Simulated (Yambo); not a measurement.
TeAs, 2 atoms in the cell. Symmetry: Fm-3m, No. 225, cubic system. The conventional cell has a = 6.090 Å, b = 6.090 Å, c = 6.090 Å, α = 90.00°, β = 90.00°, γ = 90.00°. Around Te (site symmetry m-3m) lie 6 As at 3.04 Å. As (site symmetry m-3m) has 6 Te at 3.04 Å as nearest neighbours. The cell comes from a database or a generator and needn't be the stable form of this composition. The cell isn't the ideal one: cell stretched.

```yaml
Program: Yambo 5.3.0
Task: optical spectrum by the Bethe-Salpeter equation
Functional: PBEsol
Potentials_or_basis: PseudoDojo 0.4.1 SR PBEsol standard
Cutoff: 1143 eV
Density_cutoff: 4572 eV
k_mesh: 4 × 4 × 4
Occupations: fermi-dirac, width 0.05 eV
Spin: no spin polarisation
k_mesh_of_the_self-consistent_run: 8 × 8 × 8
Random_integration_of_the_Coulomb_term: yes
Direction_of_the_field_or_of_q_to_0: x
Broadening: 0.1 eV
Kernel: screened exchange
Terms_kept: resonant and antiresonant, uncoupled
Solver: diagonalisation
Correction_of_the_levels: none
Top_of_the_energy_range: 20 eV
Energy_points: 200
Bands_of_the_transition_space_first_last: "[14, 20]"
Bands_in_the_response: 41
Cutoff_of_the_response_matrix: 5 Ry
Cutoff_of_exchange_and_Vxc: 20 Ry
```

Potentials or basis: PseudoDojo 0.4.1 SR PBEsol standard.

The run is started by

```bash
$ OMP_NUM_THREADS=1 pw.x -in scf.in > scf.out
$ OMP_NUM_THREADS=1 pw.x -in nscf.in > nscf.out
$ cd tmp/pwscf.save; p2y; mv SAVE ../..; cd ../..
$ OMP_NUM_THREADS=1 yambo
$ mkdir -p bse2; ln -s $PWD/g0w00/ndb.RIM bse2/
$ OMP_NUM_THREADS=1 yambo -F bse2.in -J bse2 -C bse2_out
$ OMP_NUM_THREADS=1 ypp -J bse2 -C bse2_out -e s -b 1
```

Hardware: 1 thread of Intel(R) Xeon(R) 6975P-C (Granite Rapids) (shared host).

Task: Estimate the wall time of this run.

Result: Run time: 62 s on 1 thread of Intel(R) Xeon(R) 6975P-C (Granite Rapids), on a shared host.
